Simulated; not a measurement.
# MgCu4Sn: structure and electronic properties, part 2 of 3

Aim: for MgCu4Sn, relax cell and atoms, see whether it has a gap, which orbitals make up the states near it and how charge is shared and compare with the cell as listed.

DFT r2SCAN, scalar-relativistic, plane waves, PAW.

### 4 Bands, states and charges

The COD entry's cell or inner coordinates are ideal or old and differ from later refinements, so a difference from it is no clean test against experiment.

input.yaml

```yaml
crystal:
  lattice:
    - [0.0, 3.4947054785, 3.4947054785]
    - [3.4947054785, 0.0, 3.4947054785]
    - [3.4947054785, 3.4947054785, 0.0]
  atoms:
    - { symbol: Mg, position: [0.75, 0.75, 0.75] }
    - { symbol: Cu, position: [0.3754749114, 0.8735752658, 0.3754749114] }
    - { symbol: Cu, position: [0.3754749114, 0.3754749114, 0.8735752658] }
    - { symbol: Cu, position: [0.3754749114, 0.3754749114, 0.3754749114] }
    - { symbol: Cu, position: [0.8735752658, 0.3754749114, 0.3754749114] }
    - { symbol: Sn, position: [0.0, 0.0, 0.0] }
basis:
  ecutwfc: 500
kpoints:
  mp_grid: { grid: [10, 10, 10] }
  band_path:
    path:
      - [[0.0, 0.0, 0.0], [-0.5, -0.5, 0.0], [-0.375, -0.375, 0.25]]
      - [[-0.375, 0.0, 0.375], [0.0, 0.0, 0.0], [0.0, 0.0, 0.5], [-0.5, -0.25, 0.25], [-0.5, -0.5, 0.0]]
    npoints: 14
hamiltonian:
  xc: r2scan
scf:
  occupations: { method: gaussian, width: 0.1 }
  n_extra_bands: 15
output:
  forces: true
  stress: true
  eigenvalues: true
  populations: true
  dos: { projected: true, de: 0.02, nscf_kmesh: { grid: [15, 15, 15] } }
  bader: true
  write_density: true
  write_potential: true
  elf: true
  volumetric_format: npy
```

On the command line:

```bash
$ dft run input.yaml --threads 1 --pin off --max-ram 2560MiB --backend cpu --events-out ev --progress --plain --runs-dir out
```

Standard output:

```text
Warning: RAYON_NUM_THREADS=1 ignored (pool sized by the plan → 1); use --threads N
scf.n_extra_bands = 15 over 50 filled bands (N_el = 100.0): the run solves 65 bands
Engine: dft, x86_64-unknown-linux-gnu
Pseudopotentials: kind: paw
Pseudopotential: Mg, paw, valence charge 10, recommended cutoff 500 eV (meta_gga), Mg.paw
Pseudopotential: Cu, paw, valence charge 19, recommended cutoff 500 eV (meta_gga), Cu.paw
Pseudopotential: Sn, paw, valence charge 14, recommended cutoff 500 eV (meta_gga), Sn.paw
Functional definition: r2SCAN
  parameter k0 = 0.174
  parameter k1 = 0.065
  parameter a1 = 4.9479
  exchange = r2scan_x(k0 = k0, k1 = k1, a1 = a1)
  correlation = r2scan_c
Crystal: 6 atoms, lattice volume = 85.361 Å³
Basis set: ecut = 500 eV, 2109 PW (Γ), exchange–correlation on 160×160×160 points (64 copies of the dense FFT grid, shifted against one another)
Bands: 65, of which v1, the nominal top of the filled ones, is band 50 counted from 1 (49 counted from 0)
Symmetry: 24 space group operations
Space group: F-43m (ITA 216), of the structure as read, at distance tolerance 4.4e-5 Å
k-points: 47 of 1000 (time reversal used)
Non-local potential: Mg, projectors of the file, l = 0: 3, l = 1: 2, l = 2: 1
Non-local potential: Cu, projectors of the file, l = 0: 3, l = 1: 2, l = 2: 3, l = 3: 1
Non-local potential: Sn, projectors of the file, l = 0: 2, l = 1: 2, l = 2: 2, l = 3: 2
PAW form: soft (Blöchl's): semilocal exchange-correlation on the pseudo side does not see the compensation charge
PAW frozen core: Mg, regenerated for the run's functional (the file was generated under x = pbe(κ = 0.804, μ = 0.2195149727645171), c = pbe(β = 0.06672455060314922))
PAW frozen core: Cu, regenerated for the run's functional (the file was generated under x = pbe(κ = 0.804, μ = 0.2195149727645171), c = pbe(β = 0.06672455060314922))
PAW frozen core: Sn, regenerated for the run's functional (the file was generated under x = pbe(κ = 0.804, μ = 0.2195149727645171), c = pbe(β = 0.06672455060314922))
PAW one-centre angular grid: Mg, 302 points (default); XC on 224 Gauss nodes
PAW one-centre angular grid: Cu, 590 points (default); XC on 160 Gauss nodes
PAW one-centre angular grid: Sn, 590 points (default); XC on 249 of its mesh's 2787 points in the sphere
Initial density: superposition of atomic densities (neutral atoms: chi_scale 0, normalization atom), corrected by the library's trained network
Initial wavefunctions: pseudopotential atomic-orbital guess
Functional: x = r2scan, c = r2scan; τ floored in thin density (d = 2e-4 eV/Å³)
SCF iter   1: F=—  HF=-34490.797894 eV  |F-HF|=—  |Δ(HF+E_count)|=         —  Δρ=3.54e-2  dr2=6.58e-1  dr2_τ=5.67e-3  ethr=1.77e-3  ⟨swp⟩=5.7  Hψ=11240  notcnv=0  defer=69
preconditioner: auto → Kerker (q_TF=auto, 2.801 Å⁻¹)  [metal: Δε(μ)=0.052 eV  Ē_g=14.558 eV  σ=0.100 eV  W_gap=0.28  n_scr=26 (ndim 8)  ℏωp=31.1 eV  f_vac=0.000  D(μ)=0.70/eV (n_scr^D=0)]
SCF iter   2: F=—  HF=-34490.770752 eV  |F-HF|=—  |Δ(HF+E_count)|=   2.71e-2  Δρ=1.48e-2  dr2=7.92e-2  dr2_τ=5.26e-3  ethr=6.58e-4  ⟨swp⟩=2.0  Hψ=4912  notcnv=0  defer=387
preconditioner: auto → Resta (q_TF=auto, 2.801 Å⁻¹)  ε∞=5.7  [insulator: Δε(μ)=0.108 eV  Ē_g=14.323 eV  σ=0.100 eV  W_gap=0.55  n_scr=26 (ndim 8)  ℏωp=31.1 eV  f_vac=0.000  D(μ)=0.68/eV (n_scr^D=0)  ε∞_Penn≈5.7]
SCF iter   3: F=—  HF=-34490.718058 eV  |F-HF|=—  |Δ(HF+E_count)|=   5.27e-2  Δρ=7.49e-3  dr2=4.14e-2  dr2_τ=2.05e-4  ethr=7.92e-5  ⟨swp⟩=2.0  Hψ=5334  notcnv=0  defer=387
SCF iter   4: F=—  HF=-34490.709097 eV  |F-HF|=—  |Δ(HF+E_count)|=   8.96e-3  Δρ=1.18e-3  dr2=1.23e-3  dr2_τ=2.24e-5  ethr=4.14e-5  ⟨swp⟩=1.0  Hψ=3514  notcnv=0  defer=387
SCF iter   5: F=—  HF=-34490.709897 eV  |F-HF|=—  |Δ(HF+E_count)|=   8.01e-4  Δρ=6.44e-4  dr2=3.32e-4  dr2_τ=3.36e-6  ethr=1.23e-6  ⟨swp⟩=2.0  Hψ=4868  notcnv=0  defer=387
SCF iter   6: F=—  HF=-34490.709946 eV  |F-HF|=—  |Δ(HF+E_count)|=   4.82e-5  Δρ=2.88e-4  dr2=9.41e-5  dr2_τ=3.39e-7  ethr=3.32e-7  ⟨swp⟩=2.0  Hψ=4482  notcnv=0  defer=387
SCF iter   7: F=—  HF=-34490.709935 eV  |F-HF|=—  |Δ(HF+E_count)|=   1.04e-5  Δρ=5.47e-5  dr2=1.57e-6  dr2_τ=2.39e-8  ethr=9.41e-8  ⟨swp⟩=2.0  Hψ=4151  notcnv=0  defer=387
SCF iter   8: F=-34490.709935 eV  HF=-34490.709935 eV  |F-HF|=2.46e-8  |Δ(HF+E_count)|=   2.43e-7  Δρ=8.30e-6  dr2=5.38e-8  dr2_τ=1.50e-9  ethr=1.00e-10  ⟨swp⟩=12.0  Hψ=24386  notcnv=0
SCF 1 converged in 8 iterations: F = -34490.709935 eV  dr2 = 5.38e-8
NSCF: frozen V_eff on 86 k-points
NSCF: frozen V_eff on 120 k-points
SCF converged after 8 iterations
Free energy (F): -34490.709935 eV
Harris-Foulkes:  -34490.709935 eV  (|F-HF|=2.46e-8)
Internal energy: -34490.706570 eV  (E = F + TS)
E sigma→0 (E₀):  -34490.708253 eV
Entropy (-TS):   -0.003365 eV (-0.561 meV/atom)
Fermi energy:    14.477157 eV
--- Per-component energies (eV) ---
  E_band       = -2035.612485
  E_kinetic    = 1464.315870
  E_local      = -20846.579026  (includes V_loc(G=0)·N_el)
  E_nonlocal   = 1644.098069
  E_hartree    = 9339.493188
  E_xc         = -737.584836
  E_vxc        = -645.058000  (∫ρ·V_xc dr)
  E_paw        = -11171.525045  (= ΣΔE_a)
  E_vpaw       = -2377.320884  (= ΣTr[D̂ρ^β])
  E_aug_tail   = 0.000660  (compensation charges beyond the density's cutoff)
  E_vtau       = 45.929356  (kinetic-family band-sum trace: ∫τ·v_τ [+ j·A + Jᵃ·Aᵃ] dr)
  E_ewald      = -14182.430130
  E_core_change = -0.495320  (= ΣΔE_core)
  E_smearing   = -0.003365  (= −TS)
  E_closure    = -0.000000  (closes the sum)
  Σ components = -34490.709935   (vs F -34490.709935, Δ=0.00e0)
--- Forces (eV/Å), atoms counted from 1 ---
  atom   1  Mg    -0.00000000     0.00000000    -0.00000000
  atom   2  Cu    -0.00030876     0.00030876    -0.00030876
  atom   3  Cu    -0.00030876    -0.00030876     0.00030876
  atom   4  Cu     0.00030876     0.00030876     0.00030876
  atom   5  Cu     0.00030876    -0.00030876    -0.00030876
  atom   6  Sn    -0.00000000    -0.00000000     0.00000000
  max |Σ_I F_I| component: 2.63e-17 eV/Å
--- Stress (GPa, compression-positive) ---
       -0.006243       0.000000      -0.000000
       -0.000000      -0.006243       0.000000
       -0.000000       0.000000      -0.006243
  P = ⅓ Tr σ = -0.0062 GPa (-0.062 kbar)
--- Band table (eV; the first three rows and the last of 47) ---
  k-point 0: bands = ["-102.0705", "-102.0554", "-102.0554", "-102.0554", "-64.4104", "-57.9538", "-57.9188", "-57.9188", "-57.9188", "-57.9081", "-57.9081", "-57.8619", "-57.8619", "-57.8619", "-57.8185", "-57.8185", "-57.8185", "-29.5137", "-29.5137", "-29.5137", "-7.6489", "-7.6489", "-7.6489", "-7.6404", "-7.6404", "3.5247", "8.8973", "9.9115", "9.9115", "9.9115", "10.0827", "10.0827", "10.0827", "10.6955", "10.6955", "12.0131", "12.0131", "12.0131", "12.1192", "12.1192", "12.1427", "12.1427", "12.1427", "12.9151", "12.9151", "12.9151", "13.2275", "13.4491", "13.4491", "13.4491", "15.4881", "16.6429", "16.6429", "16.6429", "17.3829", "17.3829", "19.7959", "20.1665", "20.1665", "20.1665", "29.1382", "29.1382", "29.1382", "29.4849", "29.4849"]
  k-point 1: bands = ["-102.0702", "-102.0557", "-102.0554", "-102.0554", "-64.4104", "-57.9517", "-57.9182", "-57.9179", "-57.9179", "-57.9076", "-57.9076", "-57.8629", "-57.8629", "-57.8619", "-57.8214", "-57.8189", "-57.8189", "-29.5137", "-29.5137", "-29.5137", "-7.6489", "-7.6486", "-7.6486", "-7.6404", "-7.6404", "3.6185", "8.8831", "9.8136", "9.9366", "9.9366", "10.0658", "10.1149", "10.1149", "10.7077", "10.7077", "11.9735", "11.9735", "12.0105", "12.0128", "12.0627", "12.0627", "12.1343", "12.1343", "12.6578", "12.7420", "12.7420", "12.9151", "13.6118", "13.6118", "13.6273", "15.5632", "16.4638", "16.4638", "17.1059", "17.4835", "17.4835", "19.6154", "20.6338", "20.6338", "20.9870", "28.1727", "28.1727", "28.1759", "29.3724", "29.3724"]
  k-point 2: bands = ["-102.0695", "-102.0565", "-102.0554", "-102.0554", "-64.4104", "-57.9461", "-57.9159", "-57.9159", "-57.9157", "-57.9056", "-57.9056", "-57.8659", "-57.8659", "-57.8619", "-57.8295", "-57.8199", "-57.8199", "-29.5137", "-29.5137", "-29.5137", "-7.6489", "-7.6480", "-7.6480", "-7.6405", "-7.6405", "3.8951", "8.7013", "9.5936", "10.0067", "10.0067", "10.0488", "10.2075", "10.2075", "10.7465", "10.7465", "11.6386", "11.7761", "11.7761", "11.9856", "11.9856", "12.0036", "12.0351", "12.1184", "12.1184", "12.5030", "12.5030", "12.9151", "13.6709", "13.7645", "13.7645", "15.6598", "16.1586", "16.1586", "17.8317", "17.8592", "17.8592", "20.4052", "21.7573", "21.7573", "22.3162", "26.3213", "26.3213", "26.4456", "29.7181", "29.7181"]
  k-point 46: bands = ["-102.0633", "-102.0626", "-102.0554", "-102.0554", "-64.4105", "-57.9132", "-57.9126", "-57.9045", "-57.9043", "-57.8883", "-57.8859", "-57.8848", "-57.8817", "-57.8687", "-57.8675", "-57.8285", "-57.8285", "-29.5138", "-29.5138", "-29.5137", "-7.6488", "-7.6463", "-7.6436", "-7.6433", "-7.6398", "5.8069", "7.9956", "8.4249", "8.7965", "10.3988", "10.4600", "10.5908", "10.6871", "10.7167", "10.7297", "11.0739", "11.1211", "11.1808", "11.2320", "11.5501", "11.5540", "11.7410", "11.7632", "11.9890", "11.9907", "12.3272", "12.3300", "12.4471", "12.6800", "14.7456", "15.6773", "16.9282", "18.0909", "21.0378", "21.7490", "21.9628", "22.6110", "22.6407", "23.1881", "23.4671", "24.2160", "26.1420", "26.6885", "27.5668", "27.7980"]
--- Löwdin populations: 6 sites ---
  site symbol       q [e]
     0     Mg      8.7427
     1     Cu     18.7696
     2     Cu     18.7696
     3     Cu     18.7696
     4     Cu     18.7696
     5     Sn     15.2219
  spilling = 0.009568 (of n_electrons = 100.000000)
--- Bader charges: 6 sites ---
  site symbol  charge [e]  shift [e]
     0     Mg      1.6164     0.0001
     1     Cu     -0.3563     0.0000
     2     Cu     -0.3563     0.0000
     3     Cu     -0.3563     0.0000
     4     Cu     -0.3563     0.0000
     5     Sn     -0.1911     0.0000
  estimated error of the sums over rays = 4.6e-4 e
```

Run time: 2.6 min. Hardware: 1 thread of Oxide Virtual Turin-like (Zen 5), shared host; peak memory 0.98 GiB.

Site by site:

```csv
atom,Löwdin electrons,Bader charge (e),Bader volume (Å³)
Mg1,8.74,+1.62,5.8
Cu2,18.77,-0.36,14.3
Cu3,18.77,-0.36,14.3
Cu4,18.77,-0.36,14.3
Cu5,18.77,-0.36,14.3
Sn6,15.22,-0.19,22.5
```

The Löwdin counts miss 0.96 of the 100 electrons, which the atomic orbitals do not span, so they are no charges.

bands.tsv at the labelled points (eV, zero at the Fermi level; the bands nearest the Fermi level):

```
point  band 47  band 48  band 49  band 50  band 51  band 52  band 53  band 54
    Γ    -1.25    -1.03    -1.03    -1.03     1.01     2.17     2.17     2.17
    X    -2.33    -1.99    -0.99    -0.99    -0.79     6.46     6.46     6.48
    U    -2.14    -2.03    -1.31    -0.94     1.42     3.80     4.13     4.98
    K    -2.14    -2.03    -1.31    -0.94     1.42     3.80     4.13     4.98
    Γ    -1.25    -1.03    -1.03    -1.03     1.01     2.17     2.17     2.17
    L    -1.56    -0.87    -0.87    -0.83     1.02     1.44     1.44     5.70
    W    -2.11    -2.06    -1.85     0.60     1.52     2.00     3.22     6.58
    X    -2.33    -1.99    -0.99    -0.99    -0.79     6.46     6.46     6.48
```

States per cell in windows of 1 eV, from dos.tsv and pdos.tsv (zero at the Fermi level):

| from | to | total | Cu 4s | Cu 3d | Sn 5p |
| --- | --- | --- | --- | --- | --- |
| -8 | -7 | 0.42 | 0.21 | 0.03 | 0.12 |
| -7 | -6 | 1.49 | 0.57 | 0.25 | 0.41 |
| -6 | -5 | 2.00 | 0.50 | 0.76 | 0.49 |
| -5 | -4 | 7.45 | 0.58 | 5.83 | 0.85 |
| -4 | -3 | 13.85 | 0.31 | 13.05 | 0.26 |
| -3 | -2 | 15.89 | 0.32 | 15.15 | 0.17 |
| -2 | -1 | 4.40 | 0.34 | 3.19 | 0.41 |
| -1 | 0 | 2.51 | 0.32 | 0.85 | 0.87 |
| 0 | 1 | 0.72 | 0.11 | 0.12 | 0.14 |
| 1 | 2 | 1.96 | 0.47 | 0.21 | 0.29 |
| 2 | 3 | 1.70 | 0.42 | 0.12 | 0.24 |
| 3 | 4 | 1.95 | 0.54 | 0.10 | 0.26 |
| 4 | 5 | 2.06 | 0.43 | 0.07 | 0.26 |
| 5 | 6 | 1.92 | 0.37 | 0.04 | 0.23 |

Below -8 eV lie 52 or so more states.

The maps below are laid out on this run's own conventional cell (a, b, c = 6.989, 6.989, 6.989 Å).

Density in a lattice plane of the grid's cell (edges 6.99 and 6.99 Å, at 0.125 of the third edge), which holds Cu.

Values in e/Å³, 12 rows by 12 columns:
```
 0.45  0.31  0.21  0.48 14.04 14.54  0.53  0.20  0.16  0.13  0.16  0.29
 0.20  0.21  0.21  0.50 13.52 14.04  0.50  0.16  0.12  0.12  0.12  0.16
 0.20  0.48  0.50  0.31  0.50  0.48  0.20  0.13  0.12  0.20  0.12  0.13
 0.50 13.99 13.65  0.50  0.21  0.21  0.20  0.15  0.11  0.12  0.12  0.16
 0.53 14.56 13.99  0.48  0.21  0.31  0.45  0.29  0.15  0.13  0.16  0.20
 0.34  0.53  0.50  0.20  0.20  0.45  0.96  0.45  0.20  0.20  0.50  0.53
 0.53  0.20  0.16  0.13  0.16  0.29  0.45  0.31  0.21  0.48 14.04 14.54
 0.50  0.16  0.12  0.12  0.12  0.16  0.20  0.21  0.21  0.50 13.52 14.04
 0.20  0.13  0.12  0.20  0.12  0.13  0.20  0.48  0.50  0.31  0.50  0.48
 0.20  0.15  0.11  0.12  0.12  0.16  0.50 13.99 13.65  0.50  0.21  0.21
 0.45  0.29  0.15  0.13  0.16  0.20  0.53 14.56 13.99  0.48  0.21  0.31
 0.96  0.45  0.20  0.20  0.50  0.53  0.34  0.53  0.50  0.20  0.20  0.45
```
Columns run along the first of these edges and rows up along the second, over one cell in 12 and 12 even steps from the bottom left corner. Atoms in the plane (fractional): Cu at (0.12, 0.62), Cu at (0.62, 0.12), Cu at (0.38, 0.88), Cu at (0.88, 0.38).

ELF in the same plane.

Ten even steps from ' ' (0.05) to '@' (0.80):
```
------====::....::--::....------::----======----
------====::..::##@@##::..::======------======--
========--::..::##@@##::..::====::..  ..::======
----::::::::....::--::....::--::          ::====
::..........::..........::----::          ::----
....::--::....::::::::----====::          ::--::
..::##@@##::..::--==============::..  ..::====::
..::##@@##::..::====--------======------======::
....::--::....::====----------======----::------
::::........::--==------::------==--::........::
..------::----======----------====::....::--::..
..::======------======--------====::..::##@@##::
..::====::..  ..::==============--::..::##@@##::
..::--::          ::====----::::::::....::--::..
::----::          ::----::..........::..........
--====::          ::--::....::--::....::::::::--
========::..  ..::====::..::##@@##::..::--======
----======------======::..::##@@##::..::====----
------======----::------....::--::....::====----
::------==--::........::::::........::--==------
```
Columns run along the first of these edges and rows up along the second, over one cell in 24 and 20 even steps from the bottom left corner. Atoms in the plane (fractional): Cu at (0.12, 0.62), Cu at (0.62, 0.12), Cu at (0.38, 0.88), Cu at (0.88, 0.38).

Both are smooth fields of the valence electrons: close to the nuclei they are not physical.

### 5 The cell as listed, for comparison

input.yaml

```yaml
crystal:
  lattice:
    - [0.0, 3.521, 3.521]
    - [3.521, 0.0, 3.521]
    - [3.521, 3.521, 0.0]
  atoms:
    - { symbol: Mg, position: [0.75, 0.75, 0.75] }
    - { symbol: Cu, position: [0.375, 0.875, 0.375] }
    - { symbol: Cu, position: [0.375, 0.375, 0.875] }
    - { symbol: Cu, position: [0.375, 0.375, 0.375] }
    - { symbol: Cu, position: [0.875, 0.375, 0.375] }
    - { symbol: Sn, position: [0.0, 0.0, 0.0] }
basis:
  ecutwfc: 500
kpoints:
  mp_grid: { grid: [10, 10, 10] }
hamiltonian:
  xc: r2scan
scf:
  occupations: { method: gaussian, width: 0.1 }
output:
  forces: true
  stress: true
  eigenvalues: true
  populations: true
```

On the command line:

```bash
$ dft run input.yaml --threads 1 --pin off --max-ram 2560MiB --backend cpu --events-out ev --progress --plain --runs-dir out
```

Standard output, shortened:

```text
[...]
SCF converged after 9 iterations
Free energy (F): -34490.693068 eV
[...]
E sigma→0 (E₀):  -34490.691294 eV
Entropy (-TS):   -0.003549 eV (-0.591 meV/atom)
Fermi energy:    14.063208 eV
[...]
--- Forces (eV/Å), atoms counted from 1 ---
  atom   1  Mg    -0.00000000    -0.00000000    -0.00000000
  atom   2  Cu    -0.07250042     0.07250042    -0.07250042
  atom   3  Cu    -0.07250042    -0.07250042     0.07250042
[...]
       -2.472388       0.000000      -0.000000
       -0.000000      -2.472388       0.000000
       -0.000000       0.000000      -2.472388
  P = ⅓ Tr σ = -2.4724 GPa (-24.724 kbar)
--- Band table (eV; the first three rows and the last of 47) ---
[...]
--- Löwdin populations: 6 sites ---
  site symbol       q [e]
     0     Mg      8.7465
     1     Cu     18.7719
     2     Cu     18.7719
     3     Cu     18.7719
     4     Cu     18.7719
     5     Sn     15.2138
  spilling = 0.009523 (of n_electrons = 100.000000)
```

It took 49 s on 1 thread of Oxide Virtual Turin-like (Zen 5), shared host; peak memory 0.76 GiB.

Per atom:

```csv
atom,Löwdin electrons
Mg1,8.75
Cu2,18.77
Cu3,18.77
Cu4,18.77
Cu5,18.77
Sn6,15.21
```

The Löwdin counts miss 0.95 of the 100 electrons, which the atomic orbitals do not span, so they are no charges.

(Continued in part 3 of 3.)
